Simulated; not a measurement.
# Cu3Sn: relaxing cell and atoms and elastic constants

The task, for Cu3Sn: 2 runs in a chain (relaxing cell and atoms and elastic constants).

Method: DFT LDA, scalar-relativistic, plane waves, PAW.

## (1) The structure to begin with

It takes space group Pmmn (No. 59, orthorhombic). The conventional cell has a = 4.320 Å, b = 5.490 Å, c = 4.740 Å, α = 90.00°, β = 90.00°, γ = 90.00°. Cu (site symmetry mm2) is surrounded by 8 Cu at 2.68 to 2.74 Å and 4 Sn at 2.68 to 2.75 Å. Cu (site symmetry m) has 8 Cu at 2.68 to 2.75 Å and 4 Sn at 2.68 to 2.74 Å as nearest neighbours. Around Sn (site symmetry mm2) lie 12 Cu at 2.68 to 2.75 Å.

Structure file:

```
Cu Sn
1.0
     4.32000    0.00000    0.00000
     0.00000    5.49000    0.00000
     0.00000    0.00000    4.74000
Cu Sn
6 2
Direct
  0.50000 0.00000 0.33300
  0.00000 0.50000 0.66700
  0.00000 0.25000 0.16700
  0.00000 0.75000 0.16700
  0.50000 0.75000 0.83300
  0.50000 0.25000 0.83300
  0.00000 0.00000 0.66700
  0.50000 0.50000 0.33300
```

The structure rests on an entry of the Crystallography Open Database; cell or positions may have been set otherwise for this series.

## (2) Relaxing cell and atoms: Cu3Sn, no spin

The input, input.yaml:

```yaml
crystal:
  lattice:
    - [4.32, 0.0, 0.0]
    - [0.0, 5.49, 0.0]
    - [0.0, 0.0, 4.74]
  atoms:
    - { symbol: Cu, position: [0.5, 0.0, 0.333] }
    - { symbol: Cu, position: [0.0, 0.5, 0.667] }
    - { symbol: Cu, position: [0.0, 0.25, 0.167] }
    - { symbol: Cu, position: [0.0, 0.75, 0.167] }
    - { symbol: Cu, position: [0.5, 0.75, 0.833] }
    - { symbol: Cu, position: [0.5, 0.25, 0.833] }
    - { symbol: Sn, position: [0.0, 0.0, 0.667] }
    - { symbol: Sn, position: [0.5, 0.5, 0.333] }
scf:
  occupations: { method: gaussian, width: 0.1 }
output:
  forces: true
  stress: true
  eigenvalues: true
  write_density: true
  write_potential: true
  elf: true
  volumetric_format: npy
kpoints:
  mp_grid: { grid: [12, 10, 10] }
hamiltonian:
  xc: lda
relax:
  f_tol: 0.003
  max_steps: 60
  cell: { stress_tol: 0.02 }
```

Started as:

```
$ dft run input.yaml --threads 8 --pin off --max-ram 24576MiB --backend cpu --events-out ev --progress --plain --runs-dir out
```

Log:

```text
Warning: RAYON_NUM_THREADS=8 ignored (pool sized by the plan → 8); use --threads N
Engine: dft, x86_64-unknown-linux-gnu
Pseudopotentials: kind: paw
Pseudopotential: Cu, paw, valence charge 19, recommended cutoff 420 eV (normal), Cu.paw
Pseudopotential: Sn, paw, valence charge 14, recommended cutoff 420 eV (normal), Sn.paw
Functional definition: SPW92
  exchange = slater_x
  correlation = pw_c
Crystal: 8 atoms, lattice volume = 112.418 Å³
Basis set: ecut = 420 eV, 2199 PW (Γ)
Bands: 86, of which v1, the nominal top of the filled ones, is band 71 counted from 1 (70 counted from 0)
Symmetry: 8 space group operations
Space group: Pmmn (ITA 59), of the structure as read, at distance tolerance 4.8e-5 Å
k-points: 252 of 1200
Non-local potential: Cu, projectors of the file, l = 0: 3, l = 1: 2, l = 2: 3, l = 3: 1
Non-local potential: Sn, projectors of the file, l = 0: 2, l = 1: 2, l = 2: 2, l = 3: 2
PAW form: soft (Blöchl's): semilocal exchange-correlation on the pseudo side does not see the compensation charge
PAW frozen core: Cu, regenerated for the run's functional, and the local potential with it (the file was generated under x = pbe(κ = 0.804, μ = 0.2195149727645171), c = pbe(β = 0.06672455060314922))
PAW frozen core: Sn, regenerated for the run's functional, and the local potential with it (the file was generated under x = pbe(κ = 0.804, μ = 0.2195149727645171), c = pbe(β = 0.06672455060314922))
PAW one-centre angular grid: Cu, 590 points (default); XC on 64 Gauss nodes
PAW one-centre angular grid: Sn, 590 points (default); XC on 64 Gauss nodes
Initial density: superposition of atomic densities (neutral atoms: chi_scale 0, normalization atom), corrected by the library's trained network
Initial wavefunctions: pseudopotential atomic-orbital guess
Functional: x = slater, c = lda
SCF iter   1: F=—  HF=-51093.187754 eV  |F-HF|=—  |Δ(HF+E_count)|=         —  Δρ=1.83e-2  dr2=1.69e-1  ethr=1.77e-3  ⟨swp⟩=5.2  Hψ=76665  notcnv=0  defer=788
preconditioner: auto → Kerker (q_TF=auto, 2.837 Å⁻¹)  [metal: Δε(μ)=0.013 eV  Ē_g=13.073 eV  σ=0.100 eV  W_gap=0.07  n_scr=38 (ndim 8)  ℏωp=34.0 eV  f_vac=0.000  D(μ)=1.90/eV (n_scr^D=6)]
SCF iter   2: F=—  HF=-51093.147713 eV  |F-HF|=—  |Δ(HF+E_count)|=   4.00e-2  Δρ=3.64e-3  dr2=6.67e-3  ethr=1.19e-4  ⟨swp⟩=2.0  Hψ=34801  notcnv=0  defer=2060
SCF iter   3: F=—  HF=-51093.145226 eV  |F-HF|=—  |Δ(HF+E_count)|=   2.49e-3  Δρ=2.72e-3  dr2=3.80e-3  ethr=4.69e-6  ⟨swp⟩=2.0  Hψ=31160  notcnv=0  defer=2060
SCF iter   4: F=—  HF=-51093.144101 eV  |F-HF|=—  |Δ(HF+E_count)|=   1.12e-3  Δρ=3.37e-4  dr2=1.50e-4  ethr=2.67e-6  ⟨swp⟩=2.5  Hψ=29347  notcnv=0  defer=2060
SCF iter   5: F=—  HF=-51093.144110 eV  |F-HF|=—  |Δ(HF+E_count)|=   8.37e-6  Δρ=1.75e-4  dr2=4.10e-5  ethr=1.06e-7  ⟨swp⟩=2.0  Hψ=27884  notcnv=0  defer=2060
SCF iter   6: F=—  HF=-51093.144101 eV  |F-HF|=—  |Δ(HF+E_count)|=   9.06e-6  Δρ=1.25e-4  dr2=1.11e-5  ethr=2.88e-8  ⟨swp⟩=2.1  Hψ=29657  notcnv=0  defer=2060
SCF iter   7: F=—  HF=-51093.144099 eV  |F-HF|=—  |Δ(HF+E_count)|=   1.98e-6  Δρ=3.44e-5  dr2=9.92e-7  ethr=7.80e-9  ⟨swp⟩=2.1  Hψ=35373  notcnv=0  defer=2060
SCF iter   8: F=—  HF=-51093.144099 eV  |F-HF|=—  |Δ(HF+E_count)|=   3.70e-7  Δρ=1.43e-5  dr2=2.77e-7  ethr=6.99e-10  ⟨swp⟩=2.0  Hψ=37475  notcnv=0  defer=2060
SCF iter   9: F=-51093.144099 eV  HF=-51093.144099 eV  |F-HF|=1.44e-8  |Δ(HF+E_count)|=   7.74e-8  Δρ=2.64e-6  dr2=1.39e-8  ethr=7.04e-11  ⟨swp⟩=13.3  Hψ=158450  notcnv=0
SCF 1 converged in 9 iterations: F = -51093.144099 eV  dr2 = 1.39e-8
relax step   1: F+E_penalty+E_count = -51093.14409906 eV  Δ(F+E_penalty+E_count) = +0.000e0 eV  max|allowed force component| = 4.762e-1 eV/Å  Δτ_max = 0.0000 Å  P = -6.882 GPa  Ω = 112.418 Å³  (9 SCF iters, dr2 threshold 1.00e-7 eV, accepted)
[... from here on, the SCF cycles and remarks between the steps are left out ...]
relax step   2: F+E_penalty+E_count = -51093.33930305 eV  Δ(F+E_penalty+E_count) = -1.952e-1 eV  max|allowed force component| = 3.470e-1 eV/Å  Δτ_max = 0.0399 Å  P = -0.023 GPa  Ω = 106.419 Å³  energy of the carried Pulay correction = +3.699e-3 eV  (8 SCF iters, dr2 threshold 8.00e-7 eV, accepted)
relax step   3: F+E_penalty+E_count = -51093.37700389 eV  Δ(F+E_penalty+E_count) = -3.770e-2 eV  max|allowed force component| = 1.599e-1 eV/Å  Δτ_max = 0.0525 Å  P = +0.732 GPa  Ω = 105.910 Å³  energy of the carried Pulay correction = +4.023e-3 eV  (7 SCF iters, dr2 threshold 8.00e-7 eV, accepted)
relax step   4: F+E_penalty+E_count = -51093.40348976 eV  Δ(F+E_penalty+E_count) = -2.649e-2 eV  max|allowed force component| = 7.381e-2 eV/Å  Δτ_max = 0.0659 Å  P = -0.268 GPa  Ω = 106.894 Å³  energy of the carried Pulay correction = +3.399e-3 eV  (8 SCF iters, dr2 threshold 8.00e-7 eV, accepted)
relax step   5: F+E_penalty+E_count = -51093.40549964 eV  Δ(F+E_penalty+E_count) = -2.010e-3 eV  max|allowed force component| = 9.974e-3 eV/Å  Δτ_max = 0.0212 Å  P = +0.031 GPa  Ω = 106.732 Å³  energy of the carried Pulay correction = +3.501e-3 eV  (6 SCF iters, dr2 threshold 3.41e-7 eV, accepted)
relax step   6: F+E_penalty+E_count = -51093.40556563 eV  Δ(F+E_penalty+E_count) = -6.599e-5 eV  max|allowed force component| = 1.932e-3 eV/Å  Δτ_max = 0.0028 Å  P = -0.012 GPa  Ω = 106.769 Å³  energy of the carried Pulay correction = +3.478e-3 eV  (6 SCF iters, dr2 threshold 2.10e-8 eV, accepted)
relax step   7: F+E_penalty+E_count = -51093.40557792 eV  Δ(F+E_penalty+E_count) = -1.229e-5 eV  max|allowed force component| = 7.010e-5 eV/Å  Δτ_max = 0.0006 Å  P = -0.000 GPa  Ω = 106.757 Å³  energy of the carried Pulay correction = +3.486e-3 eV  (6 SCF iters, dr2 threshold 1.64e-9 eV, accepted)
relax step   8: F+E_penalty+E_count = -51093.40215877 eV  Δ(F+E_penalty+E_count) = +3.419e-3 eV  max|allowed force component| = 1.588e-4 eV/Å  Δτ_max = 0.0000 Å  P = +0.003 GPa  Ω = 106.757 Å³  stress off target by 7.80e-3 GPa  SCF on the basis re-selected at this cell (its energy is not comparable with the rows above)  (7 SCF iters)
basis re-selected at this cell: Δ(F+E_penalty+E_count) = +3.419e-3 eV, ΔP = +0.003 GPa vs the last step (what re-selecting the basis moved, of the pressure what is left beyond the Pulay correction that the steps carried, after the strain that the cell walked since its last selection, with what the two solves' SCF thresholds leave and, on support functions, any second-order correction that the steps lacked; it is no measure of the basis error at this ecutwfc). The dense FFT grid was sized anew with the basis: this SCF ran on 30×36×32 points, the steps before it on 30×40×32, so part of this shift can come from that change (see relax.cell in the input reference). This SCF's stress stands 7.80e-3 GPa from its target on what of the cell is left free (relax.cell.stress_tol is 2.00e-2 GPa) and its largest allowed force component is 1.59e-4 eV/Å (relax.f_tol is 3.00e-3 eV/Å): within both
SCF converged after 7 iterations
Free energy (F): -51093.402159 eV
Harris-Foulkes:  -51093.402159 eV  (|F-HF|=2.91e-11)
Internal energy: -51093.392720 eV  (E = F + TS)
E sigma→0 (E₀):  -51093.397440 eV
Entropy (-TS):   -0.009438 eV (-1.180 meV/atom)
Fermi energy:    17.164798 eV
--- Per-component energies (eV) ---
  E_band       = -2153.937983
  E_kinetic    = 2191.670901
  E_local      = -26964.211016  (includes V_loc(G=0)·N_el)
  E_nonlocal   = 2322.450051
  E_hartree    = 12322.006330
  E_xc         = -1296.402254
  E_vxc        = -896.111807  (∫ρ·V_xc dr)
  E_paw        = -17565.951446  (= ΣΔE_a)
  E_vpaw       = -3451.749994  (= ΣTr[D̂ρ^β])
  E_aug_tail   = 0.001245  (compensation charges beyond the density's cutoff)
  E_ewald      = -22106.504288
  E_core_change = 3.547757  (= ΣΔE_core)
  E_smearing   = -0.009438  (= −TS)
  E_closure    = 0.000000  (closes the sum)
  Σ components = -51093.402159   (vs F -51093.402159, Δ=0.00e0)
--- Forces (eV/Å), atoms counted from 1 ---
  atom   1  Cu    -0.00000000     0.00000000    -0.00015877
  atom   2  Cu     0.00000000    -0.00000000     0.00015877
  atom   3  Cu    -0.00000000    -0.00004236    -0.00011170
  atom   4  Cu    -0.00000000     0.00004236    -0.00011170
  atom   5  Cu     0.00000000    -0.00004236     0.00011170
  atom   6  Cu     0.00000000     0.00004236     0.00011170
  atom   7  Sn     0.00000000    -0.00000000    -0.00006437
  atom   8  Sn    -0.00000000     0.00000000     0.00006437
  max |Σ_I F_I| component: 2.71e-20 eV/Å
--- Stress (GPa, compression-positive) ---
        0.002579       0.000000       0.000000
        0.000000      -0.002615      -0.000000
        0.000000      -0.000000       0.007798
  P = ⅓ Tr σ = 0.0026 GPa (0.026 kbar)
--- Band table (eV; the first three rows and the last of 252) ---
  k-point 0: bands = ["-95.1707", "-95.1676", "-95.1652", "-95.1628", "-95.1335", "-95.1328", "-53.0347", "-53.0222", "-53.0196", "-53.0120", "-53.0067", "-53.0047", "-52.9997", "-52.9849", "-52.9840", "-52.9840", "-52.9768", "-52.9691", "-52.9502", "-52.9475", "-52.9368", "-52.9332", "-52.9185", "-52.9135", "-4.4152", "-4.4101", "-4.3954", "-4.3939", "-4.3826", "-4.3787", "-4.3772", "-4.3694", "-4.3653", "-4.3413", "5.2251", "8.8582", "10.6003", "11.6747", "12.0642", "12.3166", "12.4005", "12.4878", "12.4899", "12.4978", "12.8082", "13.0189", "13.0996", "13.1020", "13.1976", "13.5355", "13.5478", "13.5574", "13.6696", "13.6881", "13.9046", "14.0157", "14.1121", "14.1216", "14.1727", "14.1870", "14.2673", "14.4260", "14.4513", "14.4727", "14.4937", "14.7001", "14.8379", "15.0282", "15.3644", "15.8515", "18.0468", "18.6954", "19.2839", "19.6242", "20.3314", "20.6297", "21.3183", "21.8127", "22.0044", "22.3935", "22.3940", "24.6084", "24.6879", "26.0950", "27.2630", "27.5490"]
[... 3 lines left out ...]
--- Relaxed structure (7 steps of the walk, 7 accepted, 1 SCFs on fresh bases) ---
  F+E_penalty+E_count = -51093.40215877 eV   max|allowed force component| = 1.588e-4 eV/Å   (the final SCF, on the basis selected at the relaxed cell)
  cell:  # Å, volume = 106.7568 Å³
    - [4.199458873637968, 0.0, 0.0]
    - [0.0, 5.3685127930909875, 0.0]
    - [0.0, 0.0, 4.7353078271191205]
  atoms:
    - { symbol: Cu, position: [0.49999999999999994, 0.0, 0.2956135345106285] }
    - { symbol: Cu, position: [1.915620423562246e-36, 0.5, 0.7043864654893717] }
    - { symbol: Cu, position: [-3.65709353589156e-36, 0.24655081429451026, 0.15391327820541867] }
    - { symbol: Cu, position: [5.2244193369879435e-37, 0.7534491857054899, 0.15391327820541867] }
    - { symbol: Cu, position: [0.49999999999999994, 0.7465508142945101, 0.8460867217945812] }
    - { symbol: Cu, position: [0.49999999999999994, 0.25344918570548974, 0.8460867217945812] }
    - { symbol: Sn, position: [4.7019774032891494e-36, 0.0, 0.6545032812596171] }
    - { symbol: Sn, position: [0.49999999999999994, 0.5, 0.34549671874038307] }
```

It took 73 s on 8 threads of AMD EPYC 9R45 (Zen 5), shared host; peak memory 2 GiB.

The steps of the relaxation:

```csv
step,energy from step 1 (eV/cell),largest force component (eV/Å),pressure (GPa),volume (Å³)
1,0.0000,0.4762,-6.88,112.42
2,-0.1952,0.3470,-0.02,106.42
3,-0.2329,0.1599,0.73,105.91
4,-0.2594,0.0738,-0.27,106.89
5,-0.2614,0.0100,0.03,106.73
6,-0.2615,0.0019,-0.01,106.77
7,-0.2615,0.0001,0.00,106.76
8,-0.2581,0.0002,0.00,106.76
```

Step 1 is the start. Step 8 repeats the geometry before it on a plane-wave basis chosen anew for that cell, so its energy need not be comparable with the rows above.

|  | before | after | change |
| --- | --- | --- | --- |
| a (Å) | 4.320 | 4.199 | -2.8 % |
| b (Å) | 5.490 | 5.369 | -2.2 % |
| c (Å) | 4.740 | 4.735 | -0.1 % |
| volume (Å³/atom) | 14.05 | 13.34 | -5.0 % |
| shortest distance (Å) | 2.677 | 2.526 | -5.6 % |
| space group (0.01 Å) | Pmmn | Pmmn | same |

Forces and stress were held to the start's 8 operations: a distortion of lower symmetry was not tested.

Density in a lattice plane of the grid's cell (edges 5.37 and 4.74 Å, at 0.000 of the third edge), which holds Cu and Sn.

Values in e/Å³, 10 rows by 12 columns:
```
 0.35  0.31  0.29  0.29  0.29  0.41  0.61  0.41  0.29  0.29  0.29  0.31
 2.27  1.18  0.40  0.28  0.40  3.56 11.71  3.56  0.40  0.28  0.40  1.18
12.99  5.37  0.80  0.32  0.64 13.13 59.89 13.13  0.64  0.32  0.80  5.37
11.86  4.94  0.75  0.26  0.36  3.02  9.76  3.02  0.36  0.26  0.75  4.94
 1.72  0.96  0.34  0.19  0.18  0.29  0.42  0.29  0.18  0.19  0.34  0.96
 0.34  0.31  0.28  0.26  0.20  0.17  0.17  0.17  0.20  0.26  0.28  0.31
 0.26  0.32  1.08  2.29  0.89  0.25  0.17  0.25  0.89  2.29  1.08  0.32
 0.27  0.69 10.62 40.00  7.23  0.52  0.22  0.52  7.23 40.00 10.62  0.69
 0.25  0.65  9.53 35.31  6.54  0.50  0.22  0.50  6.54 35.31  9.53  0.65
 0.20  0.29  0.82  1.55  0.71  0.28  0.22  0.28  0.71  1.55  0.82  0.29
```
Columns run along the first of these edges and rows up along the second, over one cell in 12 and 10 even steps from the bottom left corner. Atoms in the plane (fractional): Cu at (0.50, 0.70), Cu at (0.25, 0.15), Cu at (0.75, 0.15), Sn at (0.00, 0.65).

ELF in the same plane.

Ten even steps from '0' (0.00) to '9' (0.91):
```
332222112222222221122223
333333222222222222233333
333334322122222122343333
112333321235653212333321
001233321248984212333210
000133321247974212333100
000233321224442212333200
001233321112221112333210
223333322111111122333332
333333222222222222233333
333322211222222211222333
432211111122222111111223
321122322112221122322112
221235753212221235753212
221258984212221248985212
221247873212221237874212
221223432212221223432212
222122221122222112222122
```
Columns run along the first of these edges and rows up along the second, over one cell in 24 and 18 even steps from the bottom left corner. Atoms in the plane (fractional): Cu at (0.50, 0.70), Cu at (0.25, 0.15), Cu at (0.75, 0.15), Sn at (0.00, 0.65).

Both are smooth fields of the valence electrons: close to the nuclei they are not physical.

(Continued in part 2 of 2.)
